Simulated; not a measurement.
# ThCo: moment against volume, part 3 of 3

Aim: scale the cell of ThCo and follow its moments, with and without spin polarisation. Methods of the runs shown: PAW.

DFT PBE; a database cell (COD). The steps go on from the part before.

### Step 17. Volume scaled by 1.1, no spin polarisation, PAW

File input.yaml:

```yaml
crystal:
  lattice:
    - [1.9303638159, -5.6156038281, 0.0]
    - [1.9303638159, 5.6156038281, 0.0]
    - [0.0, 0.0, 4.2942852803]
  atoms:
    - { symbol: Th, position: [0.864, 0.136, 0.25] }
    - { symbol: Th, position: [0.136, 0.864, 0.75] }
    - { symbol: Co, position: [0.584, 0.416, 0.25] }
    - { symbol: Co, position: [0.416, 0.584, 0.75] }
kpoints:
  mp_grid: { grid: [8, 8, 7] }
scf:
  occupations: { method: fermi_dirac, width: 0.05 }
  lower_state_search: "off"
hamiltonian:
  xc: pbe
  pseudopotentials: { kind: paw }
output:
  forces: true
  stress: true
  eigenvalues: true
  write_density: true
  write_potential: true
  elf: true
  volumetric_format: npy
```

Started as:

```console
dft run input.yaml --threads 2 --pin off --max-ram 6144MiB --backend cpu --events-out ev --progress --plain --runs-dir out
```

Output, cut to the lines that bear on the results:

```text
[...]
Pseudopotentials: kind: paw
Pseudopotential: Th, paw, valence charge 12, recommended cutoff 420 eV (normal)
Pseudopotential: Co, paw, valence charge 17, recommended cutoff 420 eV (normal)
Functional definition: PBE
[...]
Crystal: 4 atoms, lattice volume = 93.101 Å³
Basis set: ecut = 420 eV, 1839 PW (Γ), exchange–correlation on 80×80×60 points (8 copies of the dense FFT grid, shifted against one another)
[...]
  atom   1  Th     0.00000000    -0.40252678     0.00000000
  atom   2  Th     0.00000000     0.40252678     0.00000000
  atom   3  Co     0.00000000    -0.21397364     0.00000000
  atom   4  Co     0.00000000     0.21397364     0.00000000
[...]
--- Stress (GPa, compression-positive) ---
       -9.869382       0.000000       0.000000
        0.000000      -8.739495       0.000000
        0.000000       0.000000     -10.299127
  P = ⅓ Tr σ = -9.6360 GPa (-96.360 kbar)
--- Band table (eV; the first three rows and the last of 84) ---
[...]
```

Run time: 13 s. Hardware: 2 threads of Arm Neoverse V1, shared host; peak memory 0.52 GiB.

Read from it: pressure -9.64 GPa; no gap.

The fields are shown in the conventional cell of this run's space group, carried over from its grid by interpolation.

Density in a lattice plane of the grid's cell (edges 11.23 and 4.29 Å, at 0.000 of the third edge), which holds Th and Co.

Ten even steps from '0' (0.07 e/Å³) to '9' (48.06 e/Å³):
```
000000000000001000000000
000000000000019200000000
000000000000001000000000
000000000000000000000000
000000000010000000000000
000000000291000000000000
000000000010000000000000
000000000000000000000000
```
Columns run along the first of these edges and rows up along the second, over one cell in 24 and 8 even steps from the bottom left corner. Atoms in the plane (fractional): Th at (0.14, 0.25), Th at (0.86, 0.75), Co at (0.42, 0.25), Co at (0.58, 0.75).

ELF in the same plane.

Ten even steps from ' ' (0.01) to '@' (0.98):
```
..::::........::--------..::++::::==::####++%%==
..------::::........::--..**@@**::--==%%..  ****
..::::........::--------..::++::::==::####++%%==
....--**++::..====::..::--::..::====..::++**--..
..==%%++####::==::::++::..--------::........::::
..****  ..%%==--::**@@**..--::........::::------
..==%%++####::==::::++::..--------::........::::
....--**++::..====::..::--::..::====..::++**--..
```
Columns run along the first of these edges and rows up along the second, over one cell in 24 and 8 even steps from the bottom left corner. Atoms in the plane (fractional): Th at (0.14, 0.25), Th at (0.86, 0.75), Co at (0.42, 0.25), Co at (0.58, 0.75).

Both are smooth fields of the valence electrons: close to the nuclei they are not physical.

The highest ELF values outside the cores: 0.53 beside Co, off the lines to its neighbours, 1.6 Å from Co.

### Step 18. Volume scaled by 1.15, PAW

File input.yaml:

```yaml
crystal:
  lattice:
    - [1.9591794644, -5.6994311692, 0.0]
    - [1.9591794644, 5.6994311692, 0.0]
    - [0.0, 0.0, 4.3583885412]
  atoms:
    - { symbol: Th, position: [0.864, 0.136, 0.25] }
    - { symbol: Th, position: [0.136, 0.864, 0.75] }
    - { symbol: Co, position: [0.584, 0.416, 0.25], spin: 2.0 }
    - { symbol: Co, position: [0.416, 0.584, 0.75], spin: 2.0 }
magnetization:
  spin_polarized: true
kpoints:
  mp_grid: { grid: [8, 8, 7] }
scf:
  occupations: { method: fermi_dirac, width: 0.05 }
  lower_state_search: "off"
hamiltonian:
  xc: pbe
  pseudopotentials: { kind: paw }
output:
  forces: true
  stress: true
  eigenvalues: true
  populations: true
```

Started as:

```console
dft run input.yaml --threads 2 --pin off --max-ram 6144MiB --backend cpu --events-out ev --progress --plain --runs-dir out
```

Output, cut to the lines that bear on the results:

```text
Th: projections on atomic orbitals take those of the free atom [Xe 4f14 5d10] 5f0 6s2 6p6 6d2 7s2, of charge +0.00 (hamiltonian.pseudopotentials.projection_atoms); the dataset's partial waves leave at most 9.8e-5 of an orbital's norm unspanned inside its sphere
[...]
Pseudopotentials: kind: paw
Pseudopotential: Th, paw, valence charge 12, recommended cutoff 420 eV (normal)
Pseudopotential: Co, paw, valence charge 17, recommended cutoff 420 eV (normal)
Functional definition: PBE
[...]
Crystal: 4 atoms, lattice volume = 97.333 Å³
[...]
WARN: the starting moments were not kept: the SCF closed with an absolute magnetisation of 2.7e-5 μB, where they sum to 4 μB in size (2 sites). That is at most 0.1 of that sum. Measured as dr2_m measures the in/out step, that magnetisation stands 3.3e-10 eV from none, at or under the [...]
  atom   3  Co     0.00000000    -0.15490997     0.00000000
  atom   4  Co     0.00000000     0.15490997     0.00000000
[...]
--- Stress (GPa, compression-positive) ---
      -12.431766       0.000000       0.000000
        0.000000     -11.261692       0.000000
        0.000000       0.000000     -12.860775
  P = ⅓ Tr σ = -12.1847 GPa (-121.847 kbar)
--- Band table (eV; the first three rows and the last of 168) ---
[...]
--- Löwdin populations: 4 sites ---
  site symbol       q [e]    m [muB]
     0     Th     12.1325     0.0000
     1     Th     12.1325     0.0000
     2     Co     16.7305    -0.0000
     3     Co     16.7305    -0.0000
  spilling = 0.004724 (of n_electrons = 58.000000)
```

Run time: 60 s. Hardware: 2 threads of Arm Neoverse V1, shared host; peak memory 0.72 GiB.

In short: total moment 0.00 μB; site moments Th1 0.00, Th2 0.00, Co3 0.00, Co4 0.00 μB; pressure -12.18 GPa; no gap.

### Step 19. Volume scaled by 1.15, no spin polarisation, PAW

Edit input.yaml of step 18 so:

```diff
@@ -8,6 +8,4 @@
     - { symbol: Th, position: [0.136, 0.864, 0.75] }
-    - { symbol: Co, position: [0.584, 0.416, 0.25], spin: 2.0 }
-    - { symbol: Co, position: [0.416, 0.584, 0.75], spin: 2.0 }
-magnetization:
-  spin_polarized: true
+    - { symbol: Co, position: [0.584, 0.416, 0.25] }
+    - { symbol: Co, position: [0.416, 0.584, 0.75] }
 kpoints:
@@ -24,2 +22 @@
   eigenvalues: true
-  populations: true
```

Started as:

```console
dft run input.yaml --threads 2 --pin off --max-ram 6144MiB --backend cpu --events-out ev --progress --plain --runs-dir out
```

Output, cut to the lines that bear on the results:

```text
[...]
Pseudopotentials: kind: paw
Pseudopotential: Th, paw, valence charge 12, recommended cutoff 420 eV (normal)
Pseudopotential: Co, paw, valence charge 17, recommended cutoff 420 eV (normal)
Functional definition: PBE
[...]
Crystal: 4 atoms, lattice volume = 97.333 Å³
Basis set: ecut = 420 eV, 1899 PW (Γ), exchange–correlation on 90×90×60 points (8 copies of the dense FFT grid, shifted against one another)
[...]
  atom   1  Th     0.00000000    -0.43715393     0.00000000
  atom   2  Th     0.00000000     0.43715393     0.00000000
  atom   3  Co     0.00000000    -0.15494814     0.00000000
  atom   4  Co     0.00000000     0.15494814     0.00000000
[...]
--- Stress (GPa, compression-positive) ---
      -12.431566       0.000000       0.000000
        0.000000     -11.261443       0.000000
        0.000000       0.000000     -12.860648
  P = ⅓ Tr σ = -12.1846 GPa (-121.846 kbar)
--- Band table (eV; the first three rows and the last of 84) ---
[...]
```

Run time: 10 s. Hardware: 2 threads of Arm Neoverse V1, shared host; peak memory 0.54 GiB.

Result: pressure -12.18 GPa; no gap.

### Step 20. Volume scaled by 1.2, PAW

File input.yaml:

```yaml
crystal:
  lattice:
    - [1.9871715244, -5.7808626164, 0.0]
    - [1.9871715244, 5.7808626164, 0.0]
    - [0.0, 0.0, 4.4206596478]
  atoms:
    - { symbol: Th, position: [0.864, 0.136, 0.25] }
    - { symbol: Th, position: [0.136, 0.864, 0.75] }
    - { symbol: Co, position: [0.584, 0.416, 0.25], spin: 2.0 }
    - { symbol: Co, position: [0.416, 0.584, 0.75], spin: 2.0 }
magnetization:
  spin_polarized: true
kpoints:
  mp_grid: { grid: [8, 8, 7] }
scf:
  occupations: { method: fermi_dirac, width: 0.05 }
  lower_state_search: "off"
hamiltonian:
  xc: pbe
  pseudopotentials: { kind: paw }
output:
  forces: true
  stress: true
  eigenvalues: true
  populations: true
```

Started as:

```console
dft run input.yaml --threads 2 --pin off --max-ram 6144MiB --backend cpu --events-out ev --progress --plain --runs-dir out
```

Output, cut to the lines that bear on the results:

```text
Th: projections on atomic orbitals take those of the free atom [Xe 4f14 5d10] 5f0 6s2 6p6 6d2 7s2, of charge +0.00 (hamiltonian.pseudopotentials.projection_atoms); the dataset's partial waves leave at most 9.8e-5 of an orbital's norm unspanned inside its sphere
[...]
Pseudopotentials: kind: paw
Pseudopotential: Th, paw, valence charge 12, recommended cutoff 420 eV (normal)
Pseudopotential: Co, paw, valence charge 17, recommended cutoff 420 eV (normal)
Functional definition: PBE
[...]
Crystal: 4 atoms, lattice volume = 101.565 Å³
[...]
WARN: the starting moments were not kept: the SCF closed with an absolute magnetisation of 3.4e-5 μB, where they sum to 4 μB in size (2 sites). That is at most 0.1 of that sum. Measured as dr2_m measures the in/out step, that magnetisation stands 5.4e-10 eV from none, at or under the [...]
  atom   3  Co     0.00000000    -0.10980115     0.00000000
  atom   4  Co     0.00000000     0.10980115     0.00000000
[...]
--- Stress (GPa, compression-positive) ---
      -14.426523       0.000000       0.000000
        0.000000     -13.234378       0.000000
        0.000000       0.000000     -14.865872
  P = ⅓ Tr σ = -14.1756 GPa (-141.756 kbar)
--- Band table (eV; the first three rows and the last of 168) ---
[...]
--- Löwdin populations: 4 sites ---
  site symbol       q [e]    m [muB]
     0     Th     12.1032     0.0000
     1     Th     12.1032     0.0000
     2     Co     16.7534    -0.0000
     3     Co     16.7534    -0.0000
  spilling = 0.004945 (of n_electrons = 58.000000)
```

It took 74 s on 2 threads of Arm Neoverse V1, shared host; peak memory 0.73 GiB.

Read from it: total moment 0.00 μB; site moments Th1 0.00, Th2 0.00, Co3 0.00, Co4 0.00 μB; pressure -14.18 GPa; no gap.

### Step 21. Volume scaled by 1.2, no spin polarisation, PAW

Edit input.yaml of step 20 so:

```diff
@@ -8,6 +8,4 @@
     - { symbol: Th, position: [0.136, 0.864, 0.75] }
-    - { symbol: Co, position: [0.584, 0.416, 0.25], spin: 2.0 }
-    - { symbol: Co, position: [0.416, 0.584, 0.75], spin: 2.0 }
-magnetization:
-  spin_polarized: true
+    - { symbol: Co, position: [0.584, 0.416, 0.25] }
+    - { symbol: Co, position: [0.416, 0.584, 0.75] }
 kpoints:
@@ -24,2 +22 @@
   eigenvalues: true
-  populations: true
```

Started as:

```console
dft run input.yaml --threads 2 --pin off --max-ram 6144MiB --backend cpu --events-out ev --progress --plain --runs-dir out
```

Output, cut to the lines that bear on the results:

```text
[...]
Pseudopotentials: kind: paw
Pseudopotential: Th, paw, valence charge 12, recommended cutoff 420 eV (normal)
Pseudopotential: Co, paw, valence charge 17, recommended cutoff 420 eV (normal)
Functional definition: PBE
[...]
Crystal: 4 atoms, lattice volume = 101.565 Å³
Basis set: ecut = 420 eV, 2011 PW (Γ), exchange–correlation on 90×90×60 points (8 copies of the dense FFT grid, shifted against one another)
[...]
  atom   1  Th     0.00000000    -0.46245365     0.00000000
  atom   2  Th     0.00000000     0.46245365     0.00000000
  atom   3  Co     0.00000000    -0.10980884     0.00000000
  atom   4  Co     0.00000000     0.10980884     0.00000000
[...]
--- Stress (GPa, compression-positive) ---
      -14.426628       0.000000       0.000000
        0.000000     -13.234408       0.000000
        0.000000       0.000000     -14.865935
  P = ⅓ Tr σ = -14.1757 GPa (-141.757 kbar)
--- Band table (eV; the first three rows and the last of 84) ---
[...]
```

It took 11 s on 2 threads of Arm Neoverse V1, shared host; peak memory 0.55 GiB.

In short: pressure -14.18 GPa; no gap.

### Step 22. All runs together

```
method  volume ×          start  largest site moment (μB)  total moment (μB)  pressure (GPa)  gain by magnetism (meV/atom)
   PAW    0.9405        no spin                         –                  –             4.4                             –
   PAW    0.9405        moments                      0.00               0.00             4.4                           0.0
   PAW    0.9405  small moments                      0.00               0.00             4.4                           0.0
   PAW      0.96        no spin                         –                  –             2.0                             –
   PAW      0.96        moments                      0.00               0.00             2.0                           0.0
   PAW      0.98        no spin                         –                  –            -0.2                             –
   PAW      0.98        moments                      0.00               0.00            -0.2                           0.0
   PAW      0.98  small moments                      0.00               0.00            -0.2                           0.0
   PAW         1        no spin                         –                  –            -2.2                             –
   PAW         1        moments                      0.00               0.00            -2.2                           0.0
   PAW      1.03        no spin                         –                  –            -4.8                             –
   PAW      1.03        moments                      0.00               0.00            -4.8                           0.0
   PAW      1.06        no spin                         –                  –            -7.1                             –
   PAW      1.06        moments                      0.00               0.00            -7.1                           0.0
   PAW       1.1        no spin                         –                  –            -9.6                             –
   PAW       1.1        moments                      0.00               0.00            -9.6                           0.0
   PAW      1.15        no spin                         –                  –           -12.2                             –
   PAW      1.15        moments                      0.00               0.00           -12.2                           0.0
   PAW       1.2        no spin                         –                  –           -14.2                             –
   PAW       1.2        moments                      0.00               0.00           -14.2                           0.0
```

### Step 23. Results

What follows sums up all 3 parts.

| quantity | value |
| --- | --- |
| total moment at 0.9405 (PAW) | 0.00 μB |
| total moment at 1 (PAW) | 0.00 μB |
| total moment at 1.2 (PAW) | 0.00 μB |

By PAW the cell keeps no net moment at any of these volumes. Spin-orbit coupling is left out, though the cell holds Th; in elements this heavy it can shift bands and gaps by tenths of an eV.
